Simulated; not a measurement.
**NH on Rh (100)**

This session takes Rh and sets out to find where and how strongly NH adsorbs.

Program: an electronic-structure code. Level of theory: DFT PBEsol, scalar-relativistic, plane waves, PAW. These are calculated values, not measurements.

6 further runs of the same task are left out: 1 that didn't finish, 5 set aside as unsound or not needed.

## (1) The starting structure

It takes space group P4mm (No. 99, tetragonal). The conventional cell has a = 2.673 Å, b = 2.673 Å, c = 22.670 Å, α = 90.00°, β = 90.00°, γ = 90.00°. Rh (site symmetry 4mm) is surrounded by 8 Rh at 2.67 Å. Around Rh (site symmetry 4mm) lie 12 Rh at 2.67 to 2.68 Å. Rh (site symmetry 4mm) has 12 Rh at 2.62 to 2.68 Å as nearest neighbours. Around Rh (site symmetry 4mm) lie 8 Rh at 2.62 to 2.67 Å.

Structure file:

```
Rh
1.0
     2.67286    0.00000    0.00000
     0.00000    2.67286    0.00000
     0.00000    0.00000   22.66999
Rh
4
Direct
  0.50000 0.50000 0.37495
  0.00000 0.00000 0.45832
  0.50000 0.50000 0.54191
  0.00000 0.00000 0.62202
```

Planes are indexed in the bulk's conventional cell (Fm-3m (No. 225)), a = 3.780 Å, b = 3.780 Å, c = 3.780 Å, α = 90.00°, β = 90.00°, γ = 90.00°.

This (100) slab, 5.7 Å thick as cut, with 17 Å of vacuum; its outer planes are Rh (top) and Rh (bottom), was relaxed beforehand with its lower half held: -25352.3843 eV, work function 5.23 eV.

## (2) NH at the top (Rh) site

input.yaml

```yaml
crystal:
  lattice:
    - [2.6728587956, 0.0, 0.0]
    - [0.0, 2.6728587956, 0.0]
    - [0.0, 0.0, 25.6699897385]
  atoms:
    - { symbol: Rh, position: [0.5, 0.5, 0.3311259602] }
    - { symbol: Rh, position: [0.0, 0.0, 0.4047526581] }
    - { symbol: Rh, position: [0.5, 0.5, 0.4785736846] }
    - { symbol: Rh, position: [0.0, 0.0, 0.5493281707] }
    - { symbol: "N", position: [0.0, 0.0, 0.6326940007] }
    - { symbol: H, position: [-0.0378685418, -0.0645363557, 0.671649996] }
basis:
  ecutwfc: 420
kpoints:
  mp_grid: { grid: [11, 11, 1] }
hamiltonian:
  xc: pbesol
scf:
  occupations: { method: gaussian, width: 0.1 }
output:
  forces: true
  eigenvalues: true
relax:
  adjacent_minimum: "off"
  f_tol: 0.03
  max_steps: 70
  constraints: [{ sites: [0, 1] }]
efield:
  axis: 3
  dipole_correction: true
  ramp_width: 0.04
```

Started as:

```
dft run input.yaml --threads 2 --pin off --max-ram 5120MiB --backend cpu --events-out ev --progress --plain --runs-dir out
```

Standard output:

```text
Warning: RAYON_NUM_THREADS=2 ignored (pool sized by the plan → 2); use --threads N
Engine: dft, x86_64-unknown-linux-gnu
Pseudopotentials: kind: paw
Pseudopotential: Rh, paw, valence charge 17, recommended cutoff 420 eV (normal), Rh.paw
Pseudopotential: N, paw, valence charge 5, recommended cutoff 420 eV (normal), N.paw
Pseudopotential: H, paw, valence charge 1, recommended cutoff 420 eV (normal), H.paw
Functional definition: PBEsol
  exchange = pbesol_x
  correlation = pbesol_c
Crystal: 6 atoms, lattice volume = 183.391 Å³
Basis set: ecut = 420 eV, 3593 PW (Γ), exchange–correlation on 36×36×360 points (8 copies of the dense FFT grid, shifted against one another)
Bands: 45, of which v1, the nominal top of the filled ones, is band 37 counted from 1 (36 counted from 0)
Symmetry: 1 space group operations
Space group: P1 (ITA 1), of the structure as read, at distance tolerance 5.7e-5 Å
k-points: 61 of 121 (time reversal used)
Non-local potential: Rh, projectors of the file, l = 0: 3, l = 1: 2, l = 2: 2, l = 3: 1
Non-local potential: N, projectors of the file, l = 0: 2, l = 1: 2, l = 2: 1
Non-local potential: H, projectors of the file, l = 0: 2, l = 1: 1
PAW form: soft (Blöchl's): semilocal exchange-correlation on the pseudo side does not see the compensation charge
PAW frozen core: Rh, regenerated for the run's functional, and the local potential with it (the file was generated under x = pbe(κ = 0.804, μ = 0.2195149727645171), c = pbe(β = 0.06672455060314922))
PAW frozen core: N, regenerated for the run's functional, and the local potential with it (the file was generated under x = pbe(κ = 0.804, μ = 0.2195149727645171), c = pbe(β = 0.06672455060314922))
PAW one-centre angular grid: Rh, 590 points (default); XC on 64 Gauss nodes
PAW one-centre angular grid: N, 110 points (default); XC on 64 Gauss nodes
PAW one-centre angular grid: H, 110 points (default); XC on 64 Gauss nodes
Initial density: superposition of atomic densities (neutral atoms: chi_scale 0, normalization atom), corrected by the library's trained network
Initial wavefunctions: pseudopotential atomic-orbital guess
Functional: x = pbesol(κ = 0.804, μ = 0.12345679012345678), c = pbesol(β = 0.046)
SCF iter   1: F=—  HF=-25744.628682 eV  |F-HF|=—  |Δ(HF+E_count)|=         —  Δρ=2.29e-2  dr2=9.20e0  ethr=1.77e-3  p=0.084 e·Å  D=8.31e-2 V/Å  ΔV_dip=-2.13 eV  dr2_dipole=3.02e0  V_vac-E_F(+/−)=2.74/4.87 eV  ⟨swp⟩=8.1  Hψ=11896  notcnv=0  defer=1
efield: sawtooth ramp at fractional position 0.9814 (placed from the atoms, in the widest stretch of the axis that holds none; the zero of the levels goes with the place), width 0.0400; the density the first Hamiltonian is built on has a dipole p = 0.084 e·Å; the dipole correction subtracts the counter field D = 8.31e-2 V/Å, which shifts the + side's vacuum level by -2.13 eV against the − side's; the planar-averaged density in the ramp window peaks in size at 1.5e-5 e/Å³
preconditioner: auto → LDOS  [metal: Δε(μ)=0.012 eV  Ē_g=5.944 eV  σ=0.100 eV  W_gap=0.07  n_scr=18 (ndim 8)  ℏωp=17.8 eV  f_vac=0.571  D(μ)=5.78/eV (n_scr^D=30)  β→1.0]
SCF iter   2: F=—  HF=-25744.448056 eV  |F-HF|=—  |Δ(HF+E_count)|=   1.81e-1  Δρ=7.76e-3  dr2=1.13e-1  ethr=1.77e-3  p=0.072 e·Å  D=7.14e-2 V/Å  ΔV_dip=-1.83 eV  dr2_dipole=1.28e-2  V_vac-E_F(+/−)=3.34/5.17 eV  ⟨swp⟩=2.6  Hψ=3744  notcnv=0  defer=101
SCF iter   3: F=—  HF=-25744.464325 eV  |F-HF|=—  |Δ(HF+E_count)|=   1.63e-2  Δρ=4.07e-3  dr2=4.16e-2  ethr=1.53e-4  p=0.070 e·Å  D=6.95e-2 V/Å  ΔV_dip=-1.78 eV  dr2_dipole=7.36e-3  V_vac-E_F(+/−)=3.36/5.14 eV  ⟨swp⟩=3.0  Hψ=5500  notcnv=0  defer=101
SCF iter   4: F=—  HF=-25744.459110 eV  |F-HF|=—  |Δ(HF+E_count)|=   5.21e-3  Δρ=5.83e-4  dr2=2.39e-3  ethr=5.62e-5  p=0.070 e·Å  D=6.95e-2 V/Å  ΔV_dip=-1.79 eV  dr2_dipole=5.45e-4  V_vac-E_F(+/−)=3.38/5.17 eV  ⟨swp⟩=2.1  Hψ=4248  notcnv=0  defer=101
SCF iter   5: F=—  HF=-25744.459172 eV  |F-HF|=—  |Δ(HF+E_count)|=   6.14e-5  Δρ=2.13e-4  dr2=1.55e-4  ethr=3.23e-6  p=0.071 e·Å  D=6.98e-2 V/Å  ΔV_dip=-1.79 eV  dr2_dipole=1.78e-5  V_vac-E_F(+/−)=3.39/5.18 eV  ⟨swp⟩=2.2  Hψ=3959  notcnv=0  defer=101
SCF iter   6: F=—  HF=-25744.459321 eV  |F-HF|=—  |Δ(HF+E_count)|=   1.49e-4  Δρ=8.75e-5  dr2=1.84e-5  ethr=2.10e-7  p=0.071 e·Å  D=6.98e-2 V/Å  ΔV_dip=-1.79 eV  dr2_dipole=8.45e-8  V_vac-E_F(+/−)=3.40/5.19 eV  ⟨swp⟩=2.2  Hψ=4058  notcnv=0  defer=101
SCF iter   7: F=-25744.459317 eV  HF=-25744.459322 eV  |F-HF|=4.84e-6  |Δ(HF+E_count)|=   5.54e-7  Δρ=4.02e-5  dr2=7.21e-6  ethr=2.48e-8  p=0.071 e·Å  D=6.99e-2 V/Å  ΔV_dip=-1.79 eV  dr2_dipole=1.82e-6  V_vac-E_F(+/−)=3.40/5.20 eV  ⟨swp⟩=14.6  Hψ=12765  notcnv=0
SCF 1 converged in 7 iterations: F = -25744.459317 eV  dr2 = 7.21e-6
relax step   1: F+E_penalty+E_count = -25744.45931666 eV  Δ(F+E_penalty+E_count) = +0.000e0 eV  max|allowed force component| = 3.418e0 eV/Å  Δτ_max = 0.0000 Å  (7 SCF iters, dr2 threshold 2.25e-5 eV, accepted)
[... from here on, the SCF cycles and remarks between the steps are left out ...]
relax step   2: F+E_penalty+E_count = -25745.24629054 eV  Δ(F+E_penalty+E_count) = -7.870e-1 eV  max|allowed force component| = 2.482e0 eV/Å  Δτ_max = 0.1907 Å  (7 SCF iters, dr2 threshold 1.00e-4 eV, accepted)
relax step   3: F+E_penalty+E_count = -25744.99275673 eV  Δ(F+E_penalty+E_count) = +2.535e-1 eV  max|allowed force component| = 7.552e0 eV/Å  Δτ_max = 0.1949 Å  (7 SCF iters, dr2 threshold 1.00e-4 eV, rejected (line search))
relax step   4: F+E_penalty+E_count = -25745.47921362 eV  Δ(F+E_penalty+E_count) = -2.329e-1 eV  max|allowed force component| = 7.284e-1 eV/Å  Δτ_max = 0.0949 Å  (10 SCF iters, accepted)
relax step   5: F+E_penalty+E_count = -25745.55202533 eV  Δ(F+E_penalty+E_count) = -7.281e-2 eV  max|allowed force component| = 7.254e-1 eV/Å  Δτ_max = 0.0963 Å  (5 SCF iters, dr2 threshold 4.57e-5 eV, accepted)
relax step   6: F+E_penalty+E_count = -25745.65150937 eV  Δ(F+E_penalty+E_count) = -9.948e-2 eV  max|allowed force component| = 9.819e-1 eV/Å  Δτ_max = 0.1443 Å  (5 SCF iters, dr2 threshold 4.53e-5 eV, accepted)
relax step   7: F+E_penalty+E_count = -25745.77463567 eV  Δ(F+E_penalty+E_count) = -1.231e-1 eV  max|allowed force component| = 1.030e0 eV/Å  Δτ_max = 0.1949 Å  (5 SCF iters, dr2 threshold 1.00e-4 eV, accepted)
relax step   8: F+E_penalty+E_count = -25745.87989991 eV  Δ(F+E_penalty+E_count) = -1.053e-1 eV  max|allowed force component| = 5.926e-1 eV/Å  Δτ_max = 0.1948 Å  (5 SCF iters, dr2 threshold 1.00e-4 eV, accepted)
relax step   9: F+E_penalty+E_count = -25745.94359565 eV  Δ(F+E_penalty+E_count) = -6.370e-2 eV  max|allowed force component| = 2.043e-1 eV/Å  Δτ_max = 0.2000 Å  (6 SCF iters, dr2 threshold 1.00e-4 eV, accepted)
relax step  10: F+E_penalty+E_count = -25745.96321455 eV  Δ(F+E_penalty+E_count) = -1.962e-2 eV  max|allowed force component| = 1.409e-1 eV/Å  Δτ_max = 0.2000 Å  (9 SCF iters, dr2 threshold 4.97e-6 eV, accepted)
relax step  11: F+E_penalty+E_count = -25745.96569749 eV  Δ(F+E_penalty+E_count) = -2.483e-3 eV  max|allowed force component| = 8.032e-2 eV/Å  Δτ_max = 0.0441 Å  (6 SCF iters, dr2 threshold 2.36e-6 eV, accepted)
relax step  12: F+E_penalty+E_count = -25745.96616405 eV  Δ(F+E_penalty+E_count) = -4.666e-4 eV  max|allowed force component| = 1.211e-2 eV/Å  Δτ_max = 0.0138 Å  (4 SCF iters, dr2 threshold 2.10e-6 eV, accepted)
relax step  13: F+E_penalty+E_count = -25745.96616486 eV  Δ(F+E_penalty+E_count) = -8.096e-7 eV  max|allowed force component| = 1.050e-2 eV/Å  Δτ_max = 0.0000 Å  (4 SCF iters, accepted)
SCF converged after 4 iterations
Free energy (F): -25745.966165 eV
Harris-Foulkes:  -25745.966165 eV  (|F-HF|=3.23e-8)
Internal energy: -25745.934388 eV  (E = F + TS)
E sigma→0 (E₀):  -25745.950277 eV
Entropy (-TS):   -0.031777 eV (-5.296 meV/atom)
Fermi energy:    3.664764 eV
Dipole field:    D = -0.003227 V/Å  (p = -0.003271 e·Å, saw-weighted, corrected)
Work function:   Φ+ = 5.2658 eV   Φ− = 5.1830 eV
Levels:          The Fermi level and band energies are counted from a zero that moves with the ramp; work functions are not
--- Per-component energies (eV) ---
  E_band       = -1632.458232
  E_kinetic    = 2430.615858
  E_local      = -140747.078947  (includes V_loc(G=0)·N_el)
  E_nonlocal   = 1475.877564
  E_hartree    = 68754.408469
  E_xc         = -946.404058
  E_vxc        = -1193.437247  (∫ρ·V_xc dr)
  E_paw        = -14218.496743  (= ΣΔE_a)
  E_vpaw       = -1106.973205  (= ΣTr[D̂ρ^β])
  E_aug_tail   = 0.002205  (compensation charges beyond the density's cutoff)
  E_efield     = 0.000005  (sawtooth field / dipole correction)
  E_vefield    = -0.273512  (∫n·V_field dr)
  E_ewald      = 57504.008360
  E_core_change = 1.132898  (= ΣΔE_core)
  E_smearing   = -0.031777  (= −TS)
  E_closure    = -0.000000  (closes the sum)
  Σ components = -25745.966165   (vs F -25745.966165, Δ=0.00e0)
--- Forces (eV/Å), atoms counted from 1 ---
  atom   1  Rh    -0.00021056    -0.01108836     0.71481323
  atom   2  Rh    -0.00420134     0.01071577    -0.71065936
  atom   3  Rh     0.00147264     0.00743094    -0.00811025
  atom   4  Rh     0.00279942    -0.01049513    -0.00559723
  atom   5  N     -0.00139934    -0.00260794     0.01045502
  atom   6  H      0.00152681     0.00600182    -0.00092642
  max |Σ_I F_I| component: 4.29e-5 eV/Å
--- Band table (eV; the first three rows and the last of 61) ---
  k-point 0: bands = ["-75.4023", "-75.1622", "-75.0326", "-74.5174", "-43.8555", "-43.2014", "-42.9667", "-42.8913", "-42.8906", "-42.8289", "-42.7986", "-42.6900", "-42.6752", "-42.3108", "-42.2508", "-42.2384", "-12.4403", "-3.9091", "-2.9348", "-2.2670", "-2.1383", "-1.9643", "-1.3598", "-1.3093", "-0.4161", "0.2858", "0.5166", "0.5893", "1.2529", "1.3620", "2.0563", "2.3911", "2.5602", "2.7454", "2.8790", "3.3649", "3.5632", "3.8935", "3.9017", "4.1101", "4.2711", "4.5875", "5.2211", "5.7172", "8.4091"]
[... 3 lines left out ...]
--- Relaxed structure (13 steps of the walk, 12 accepted, 0 SCFs on fresh bases) ---
  F+E_penalty+E_count = -25745.96616486 eV   max|allowed force component| = 1.050e-2 eV/Å
  atoms:
    - { symbol: Rh, position: [0.5, 0.5, 0.3311259602] }
    - { symbol: Rh, position: [0.0, 0.0, 0.4047526581] }
    - { symbol: Rh, position: [0.49958310768075076, 0.49906672776554795, 0.4782075728609068] }
    - { symbol: Rh, position: [-0.0007795657541007875, -0.010638529024809454, 0.5533517972513924] }
    - { symbol: N, position: [-0.0010903185563489537, -0.019657162403615886, 0.6229948198150679] }
    - { symbol: H, position: [-0.0018196646389629565, -0.392947568154059, 0.639765947479497] }
```

Wall time 8.1 min (2 threads of Intel Xeon Platinum 8259CL at 2.50GHz (Skylake/Cascade Lake), shared host); peak memory 0.71 GiB.

Relaxation path:

| step | E - E(step 1) (eV/cell) | largest force component (eV/Å) |
| --- | --- | --- |
| 1 | 0.0000 | 3.4184 |
| 2 | -0.7870 | 2.4821 |
| 3 | -0.5334 | 7.5515 |
| 4 | -1.0199 | 0.7284 |
| 5 | -1.0927 | 0.7254 |
| 6 | -1.1922 | 0.9819 |
| 7 | -1.3153 | 1.0296 |
| 8 | -1.4206 | 0.5926 |
| 9 | -1.4843 | 0.2043 |
| 10 | -1.5039 | 0.1409 |
| 11 | -1.5064 | 0.0803 |
| 12 | -1.5068 | 0.0121 |
| 13 | -1.5068 | 0.0105 |

Step 1 is the start. Step 3 was tried and not accepted.

The cell repeats along c, and a dipole correction in the vacuum removes the field between the copies.

Atoms 1, 2, counted from 1, stay fixed.

From the log: work function 5.27 eV (top face), 5.18 eV (bottom face).

Plane-averaged electrostatic potential energy of an electron across the slab, counted from the Fermi level:

z (Å), V (eV) and a bar:
```
     2.57       5.18 ##############################
     2.85       5.18 ##############################
     3.42       5.18 ##############################
     3.71       5.18 ##############################
     4.28       5.18 ##############################
     4.56       5.18 ##############################
     4.85       5.18 ##############################
     5.42       5.17 ##############################
     5.70       5.15 ##############################
     6.27       5.03 ##############################
     6.56       4.86 ##############################
     6.85       4.49 #############################
     7.42       2.01 ##########################
     7.70      -2.53 ######################
     8.27     -19.83 ###
     8.56     -22.04 #
     9.13      -8.60 ###############
     9.41      -3.20 #####################
     9.70      -7.01 #################
    10.27     -21.92 #
    10.55     -21.44 #
    11.12      -6.16 ##################
    11.41      -3.85 ####################
    11.69     -10.39 #############
    12.26     -22.50 
    12.55     -19.36 ###
    13.12      -4.07 ####################
    13.41      -4.86 ###################
    13.69     -12.66 ###########
    14.26     -22.27 
    14.55     -17.50 #####
    15.12      -0.59 ########################
    15.40       0.23 #########################
    15.69      -4.13 ####################
    16.26      -7.05 #################
    16.54      -2.14 ######################
    17.11       4.37 #############################
    17.40       4.93 ##############################
    17.97       5.21 ##############################
    18.25       5.24 ##############################
    18.54       5.26 ##############################
    19.11       5.26 ##############################
    19.40       5.26 ##############################
    19.97       5.27 ##############################
    20.25       5.27 ##############################
    20.54       5.27 ##############################
    21.11       5.27 ##############################
    21.39       5.27 ##############################
    21.96       5.27 ##############################
    22.25       5.27 ##############################
```

(Part 1 of 3 ends here.)
